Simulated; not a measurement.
**HfFe2: bonding charge in real space**

For HfFe2 at its listed geometry, this session asks how the density differs from that of free atoms, which states sit where, where an added electron goes, how the density follows a moved atom and how the functional moves the density.

Method: DFT PBE, scalar-relativistic, plane waves, PAW.

## 1. The system as given

Symmetry: Fd-3m, No. 227, cubic system. The conventional cell has a = 7.019 Å, b = 7.019 Å, c = 7.019 Å, α = 90.00°, β = 90.00°, γ = 90.00°. Around Hf (site symmetry -43m) lie 12 Fe at 2.91 Å and 4 Hf at 3.04 Å. Around Fe (site symmetry -3m) lie 6 Fe at 2.48 Å and 6 Hf at 2.91 Å.

Structure file:

```xyz
6
Lattice="0.0000 3.5094 3.5094 3.5094 0.0000 3.5094 3.5094 3.5094 0.0000" Properties=species:S:1:pos:R:3 pbc="T T T"
Hf    0.0000    0.0000    0.0000
Hf    1.7547    1.7547    1.7547
Fe    4.3868    4.3868    4.3868
Fe    4.3868    2.6321    2.6321
Fe    2.6321    4.3868    2.6321
Fe    2.6321    2.6321    4.3868
```

The structure comes from the Materials Project (structure only).

## 2. Ground state at the listed geometry

Input file input.yaml:

```yaml
crystal:
  lattice:
    - [0.0, 3.5094110493, 3.5094110493]
    - [3.5094110493, 0.0, 3.5094110493]
    - [3.5094110493, 3.5094110493, 0.0]
  atoms:
    - { symbol: Hf, position: [0.0, 0.0, 0.0], spin: -1.0 }
    - { symbol: Hf, position: [0.25, 0.25, 0.25], spin: -1.0 }
    - { symbol: Fe, position: [0.625, 0.625, 0.625], spin: 4.0 }
    - { symbol: Fe, position: [0.125, 0.625, 0.625], spin: 4.0 }
    - { symbol: Fe, position: [0.625, 0.125, 0.625], spin: 4.0 }
    - { symbol: Fe, position: [0.625, 0.625, 0.125], spin: 4.0 }
magnetization:
  spin_polarized: true
basis:
  ecutwfc: 420
  fft_grid_basis: typed
kpoints:
  mp_grid: { grid: [8, 8, 8] }
hamiltonian:
  xc: pbe
  pseudopotentials: { kind: paw }
scf:
  occupations: { method: gaussian, width: 0.05 }
output:
  forces: true
  stress: true
  eigenvalues: true
  bader: true
  write_density: true
  volumetric_format: npy
  populations: true
  elf: true
```

The run is started by

```sh
$ dft run input.yaml --threads 2 --pin off --max-ram 4096MiB --backend cpu --events-out ev --progress --plain --runs-dir out
```

The log of the run (excerpt; [...] marks lines left out):

```text
Warning: RAYON_NUM_THREADS=2 ignored (pool sized by the plan → 2); use --threads N
[...]
Pseudopotentials: kind: paw
Pseudopotential: Hf, paw, valence charge 26, recommended cutoff 420 eV (normal), Hf.paw
Pseudopotential: Fe, paw, valence charge 16, recommended cutoff 420 eV (normal), Fe.paw
Functional definition: PBE
[...]
Crystal: 6 atoms, lattice volume = 86.444 Å³
Basis set: ecut = 420 eV, 1687 PW (Γ), exchange–correlation on 72×72×72 points (8 copies of the dense FFT grid, shifted against one another)
Bands: 81, of which v1, the nominal top of the filled ones, is band 58 counted from 1 (57 counted from 0)
Symmetry: 48 space group operations
Space group: Fd-3m (ITA 227), of the structure as read, at distance tolerance 4.4e-5 Å
[...]
       -0.000000       0.000000      -1.823236
  P = ⅓ Tr σ = -1.8232 GPa (-18.232 kbar)
--- Band table (eV; the first three rows and the last of 58) ---
[...]
--- Löwdin populations: 6 sites ---
  site symbol       q [e]    m [muB]
     0     Hf     26.0438    -0.5685
     1     Hf     26.0438    -0.5685
     2     Fe     15.7304     1.9786
     3     Fe     15.7304     1.9786
     4     Fe     15.7304     1.9786
     5     Fe     15.7304     1.9786
  spilling = 0.008542 (of n_electrons = 116.000000)
--- Bader charges: 6 sites ---
  site symbol  charge [e]  shift [e]    m [muB]
     0     Hf      1.2439     0.0000    -0.4667
     1     Hf      1.2439     0.0000    -0.4667
     2     Fe     -0.6219     0.0000     1.8678
     3     Fe     -0.6219     0.0000     1.8678
     4     Fe     -0.6219     0.0000     1.8678
     5     Fe     -0.6219     0.0000     1.8678
  estimated error of the sums over rays = 4.0e-4 e
```

It took 86 s on 2 threads of AMD EPYC (Zen 3), shared host; peak memory 0.67 GiB.

## 3. The fields of the base run

The maps below are laid out on this run's own conventional cell (a, b, c = 7.019, 7.019, 7.019 Å).

Density in a lattice plane of the grid's cell (edges 7.02 and 7.02 Å, at 0.125 of the third edge), which holds Fe.

Values in e/Å³, 12 rows by 12 columns:
```
 0.53  0.30  0.23  0.52 11.85 11.87  0.54  0.26  0.23  0.22  0.19  0.28
 0.22  0.23  0.26  0.54 11.87 11.85  0.52  0.23  0.30  0.53  0.28  0.19
 0.26  0.52  0.54  0.36  0.54  0.52  0.26  0.21  0.52  1.46  0.53  0.22
 0.52 11.85 11.87  0.54  0.26  0.23  0.21  0.19  0.28  0.52  0.30  0.23
 0.54 11.87 11.85  0.52  0.23  0.30  0.52  0.28  0.19  0.21  0.23  0.26
 0.36  0.54  0.52  0.26  0.22  0.53  1.46  0.52  0.21  0.26  0.52  0.54
 0.54  0.26  0.23  0.22  0.19  0.28  0.53  0.30  0.23  0.52 11.85 11.87
 0.52  0.23  0.30  0.53  0.28  0.19  0.22  0.23  0.26  0.54 11.87 11.85
 0.26  0.21  0.52  1.46  0.53  0.22  0.26  0.52  0.54  0.36  0.54  0.52
 0.21  0.19  0.28  0.52  0.30  0.23  0.52 11.85 11.87  0.54  0.26  0.23
 0.52  0.28  0.19  0.21  0.23  0.26  0.54 11.87 11.85  0.52  0.23  0.30
 1.46  0.52  0.21  0.26  0.52  0.54  0.36  0.54  0.52  0.26  0.22  0.53
```
Columns run along the first of these edges and rows up along the second, over one cell in 12 and 12 even steps from the bottom left corner. Atoms in the plane (fractional): Fe at (0.12, 0.62), Fe at (0.62, 0.12), Fe at (0.37, 0.88), Fe at (0.88, 0.37).

ELF in the same plane.

Values, 12 rows by 12 columns:
```
0.20 0.15 0.36 0.16 0.64 0.64 0.17 0.43 0.36 0.30 0.24 0.13
0.30 0.36 0.43 0.17 0.64 0.64 0.16 0.36 0.15 0.20 0.13 0.24
0.32 0.16 0.17 0.28 0.17 0.16 0.32 0.30 0.20 0.44 0.20 0.30
0.16 0.64 0.64 0.17 0.43 0.36 0.30 0.24 0.13 0.20 0.15 0.36
0.17 0.64 0.64 0.16 0.36 0.15 0.20 0.13 0.24 0.30 0.36 0.43
0.28 0.17 0.16 0.32 0.30 0.20 0.44 0.20 0.30 0.32 0.16 0.17
0.17 0.43 0.36 0.30 0.24 0.13 0.20 0.15 0.36 0.16 0.64 0.64
0.16 0.36 0.15 0.20 0.13 0.24 0.30 0.36 0.43 0.17 0.64 0.64
0.32 0.30 0.20 0.44 0.20 0.30 0.32 0.16 0.17 0.28 0.17 0.16
0.30 0.24 0.13 0.20 0.15 0.36 0.16 0.64 0.64 0.17 0.43 0.36
0.20 0.13 0.24 0.30 0.36 0.43 0.17 0.64 0.64 0.16 0.36 0.15
0.44 0.20 0.30 0.32 0.16 0.17 0.28 0.17 0.16 0.32 0.30 0.20
```
Columns run along the first of these edges and rows up along the second, over one cell in 12 and 12 even steps from the bottom left corner. Atoms in the plane (fractional): Fe at (0.12, 0.62), Fe at (0.62, 0.12), Fe at (0.37, 0.88), Fe at (0.88, 0.37).

Both are smooth fields of the valence electrons: close to the nuclei they are not physical.

Spin density (up less down) in a lattice plane of the grid's cell (edges 7.02 and 7.02 Å, at 0.125 of the third edge), which holds Fe.

Values in e/Å³, 12 rows by 12 columns:
```
-0.03 -0.03 -0.02  0.09  1.65  1.54  0.07 -0.02 -0.02 -0.03 -0.03 -0.03
-0.03 -0.02 -0.02  0.07  1.54  1.65  0.09 -0.02 -0.03 -0.03 -0.03 -0.03
 0.00  0.09  0.07  0.01  0.07  0.09  0.00 -0.03 -0.03 -0.03 -0.03 -0.03
 0.09  1.65  1.54  0.07 -0.02 -0.02 -0.03 -0.03 -0.03 -0.03 -0.03 -0.02
 0.07  1.54  1.65  0.09 -0.02 -0.03 -0.03 -0.03 -0.03 -0.03 -0.02 -0.02
 0.01  0.07  0.09  0.00 -0.03 -0.03 -0.03 -0.03 -0.03  0.00  0.09  0.07
 0.07 -0.02 -0.02 -0.03 -0.03 -0.03 -0.03 -0.03 -0.02  0.09  1.65  1.54
 0.09 -0.02 -0.03 -0.03 -0.03 -0.03 -0.03 -0.02 -0.02  0.07  1.54  1.65
 0.00 -0.03 -0.03 -0.03 -0.03 -0.03  0.00  0.09  0.07  0.01  0.07  0.09
-0.03 -0.03 -0.03 -0.03 -0.03 -0.02  0.09  1.65  1.54  0.07 -0.02 -0.02
-0.03 -0.03 -0.03 -0.03 -0.02 -0.02  0.07  1.54  1.65  0.09 -0.02 -0.03
-0.03 -0.03 -0.03  0.00  0.09  0.07  0.01  0.07  0.09  0.00 -0.03 -0.03
```
Columns run along the first of these edges and rows up along the second, over one cell in 12 and 12 even steps from the bottom left corner. Atoms in the plane (fractional): Fe at (0.12, 0.62), Fe at (0.62, 0.12), Fe at (0.37, 0.88), Fe at (0.88, 0.37).

Outside the cores ELF peaks at 0.49 between the atoms, 1.5 Å from Fe.

The reference for the deformation density is the superposition of neutral spherical atoms (taken from a run stopped after its first cycle, not shown).

Deformation density: the crystal less neutral atoms. These are valence pseudo-densities (PAW): inside the atomic spheres they are not the true ones.

Deformation density in a lattice plane of the grid's cell (edges 4.96 and 4.96 Å, at 0.625 of the third edge), which holds Fe.

Ten even steps from '0' (-289 × 10⁻³ e/Å³) to '9' (40.11 × 10⁻³ e/Å³):
```
999999999999999988899999
999999999999999999999999
999999999999999999999999
998899999998899999999999
888889999998888889999998
765578999999865568999998
851037999999851037899998
973015889999873015899999
987556789999986556899999
998888889999998888889999
999889999999999999889999
999999999999999999999999
999999999999999999999999
999999999999888999999999
888899999999877899999999
888888999999864578999999
888788899998861037889999
888788899998873016889999
988888899999987546899999
999888899999999877899999
```
Columns run along the first of these edges and rows up along the second, over one cell in 24 and 20 even steps from the bottom left corner. Atoms in the plane (fractional): Fe at (0.62, 0.62), Fe at (0.12, 0.62), Fe at (0.62, 0.12).

Describe the bonding charge.

- Fe–Fe (2.48 Å): Δρ is +0.04 e/Å³ at the midpoint.
- Fe–Hf (2.91 Å): Δρ is about zero at the midpoint.
- Hf–Hf (3.04 Å): Δρ is −0.03 e/Å³ at the midpoint.
- Outside the cores the largest gain is 0.05 e/Å³, 1.5 Å from an Fe nucleus, and the largest loss 0.05 e/Å³, at the edge of the Hf core regions.
- The rearranged charge, half the integral of |Δρ|, is about 0.18 e an atom.
- Bader charges: Hf +1.24 and Fe −0.62 e.

## 4. Energy-resolved densities and projections

The windows are set from the levels of the base run, in eV from its Fermi level.

Input file input.yaml:

```yaml
crystal:
  lattice:
    - [0.0, 3.5094110493, 3.5094110493]
    - [3.5094110493, 0.0, 3.5094110493]
    - [3.5094110493, 3.5094110493, 0.0]
  atoms:
    - { symbol: Hf, position: [0.0, 0.0, 0.0], spin: -0.33 }
    - { symbol: Hf, position: [0.25, 0.25, 0.25], spin: -0.33 }
    - { symbol: Fe, position: [0.625, 0.625, 0.625], spin: 1.95 }
    - { symbol: Fe, position: [0.125, 0.625, 0.625], spin: 1.95 }
    - { symbol: Fe, position: [0.625, 0.125, 0.625], spin: 1.95 }
    - { symbol: Fe, position: [0.625, 0.625, 0.125], spin: 1.95 }
magnetization:
  spin_polarized: true
basis:
  ecutwfc: 420
  fft_grid_basis: typed
kpoints:
  mp_grid: { grid: [8, 8, 8] }
hamiltonian:
  xc: pbe
  pseudopotentials: { kind: paw }
scf:
  occupations: { method: gaussian, width: 0.05 }
  n_extra_bands: 11
output:
  forces: true
  stress: false
  eigenvalues: true
  bader: false
  write_density: false
  volumetric_format: npy
  populations: true
  band_densities:
    - { e_range: [-0.25, 0.25] }
    - { e_range: [-1.2, 0.0] }
    - { e_range: [0.0, 1.2] }
    - { e_range: [-8.15, -5.42] }
    - { e_range: [-5.42, -2.71] }
    - { e_range: [-11.72, -11.55] }
  dos:
    e_range: [-30, 8]
    de: 0.02
    method: { smearing: { sigma: 0.03, scheme: gaussian } }
    projected: { site_lists: { Fe: [Fe], Hf: [Hf] } }
checkpoint:
  read: start.run
  write: ck
  compress: false
  write_wavefunctions: false
  write_every: 100000
```

The run is started by

```sh
$ dft run input.yaml --threads 2 --pin off --max-ram 4096MiB --backend cpu --events-out ev --progress --plain --runs-dir out
```

The log of the run (excerpt; [...] marks lines left out):

```text
Warning: the band count 69 (scf.n_extra_bands) hosts the net moment |M| = 7.1400 μB (N_el = 116) but caps the reachable moment at 2·n_bands − N_el = 22.0000 μB, below the 75 bands that the automatic rule leaves for it — a moment growing past the seed, or the majority channel's smearing [...]
Warning: checkpoint.read: spin seed differs: saved 69466b7873e0…, current eed49e2776e7…; the loaded state replaces the seed-built initial guess (but the starting_ns of a DFT+U solve that opens without the state's occupation matrices), so the run may converge into the producing seed's [...]
Warning: RAYON_NUM_THREADS=2 ignored (pool sized by the plan → 2); use --threads N
[...]
     1     Hf     26.0438    -0.5685
     2     Fe     15.7304     1.9786
     3     Fe     15.7304     1.9786
     4     Fe     15.7304     1.9786
     5     Fe     15.7304     1.9786
  spilling = 0.008541 (of n_electrons = 116.000000)
--- Band densities, each state counted as filled ---
  window                                       electrons  max residual (eV)  cut levels
  e_range: [-0.25, 0.25]             1.033203 + 1.046875             8.7e-5           0
  e_range: [-1.2, 0]                 4.173828 + 4.146484             6.1e-6           0
  e_range: [0, 1.2]                  2.527344 + 5.716797             2.1e-6           0
  e_range: [-8.15, -5.42]            0.708984 + 0.654297             3.7e-6           0
  e_range: [-5.42, -2.71]            8.958984 + 4.011719             4.7e-6           0
  e_range: [-11.72, -11.55]        14.000000 + 14.000000             1.8e-6           0
```

Wall time 42 s (2 threads of AMD EPYC (Zen 3), shared host); peak memory 0.58 GiB.

```csv
window (eV from the Fermi level),what it holds,states a cell (as electrons),main Löwdin character
−11.72 to −11.55 eV,a separate group of bands,28.00,Hf 4f (over 95 %)
−8.2 to −5.4 eV,the lower third of the occupied valence band,1.36,Fe 4s (55 %) and Hf 6s (30 %)
−5.4 to −2.7 eV,the middle third of the occupied valence band,12.97,"Fe 3d (60 %), Hf 5d (20 %) and Fe 4s (15 %)"
−1.2 to 0.0 eV,the filled states just under the Fermi level,8.32,Fe 3d (75 %) and Hf 5d (20 %)
−0.25 to +0.25 eV,the states at the Fermi level,2.08,Fe 3d (65 %) and Hf 5d (25 %)
0.0 to +1.2 eV,the empty states just over the Fermi level,8.24,Fe 3d (70 %) and Hf 5d (30 %)
```

Density of the states at the Fermi level, scaled to one electron a cell, in a lattice plane of the grid's cell (edges 4.96 and 4.96 Å, at 0.625 of the third edge), which holds Fe.

Ten even steps from ' ' (4.55 × 10⁻³ per Å³) to '@' (306.71 × 10⁻³ per Å³):
```
                                                
                                                
                                                
                                                
........                ....::..                
..--++==::..            ..==++==::              
..==%%@@**::            ..==%%@@**::            
  ::**@@%%==..            ::**@@%%==..          
  ..::==++--..              ::==++==..          
      ........                ..::....          
                                                
                                                
                                                
                                                
                        ........                
                        ::--++==::..            
                        ..==%%@@**::            
                          ::**@@%%==..          
                          ..::==++--::          
                              ........          
```
Columns run along the first of these edges and rows up along the second, over one cell in 24 and 20 even steps from the bottom left corner. Atoms in the plane (fractional): Fe at (0.62, 0.62), Fe at (0.12, 0.62), Fe at (0.62, 0.12).

Löwdin projections on the PAW files' atomic orbitals give Fe 3d (65 %) and Hf 5d (25 %). In space (atomic cells sized by Bader volumes) the density divides as Fe about 80 % and Hf about 20 %. Up and down spins contribute equally overall. 

(Part 1 of 2 ends here.)
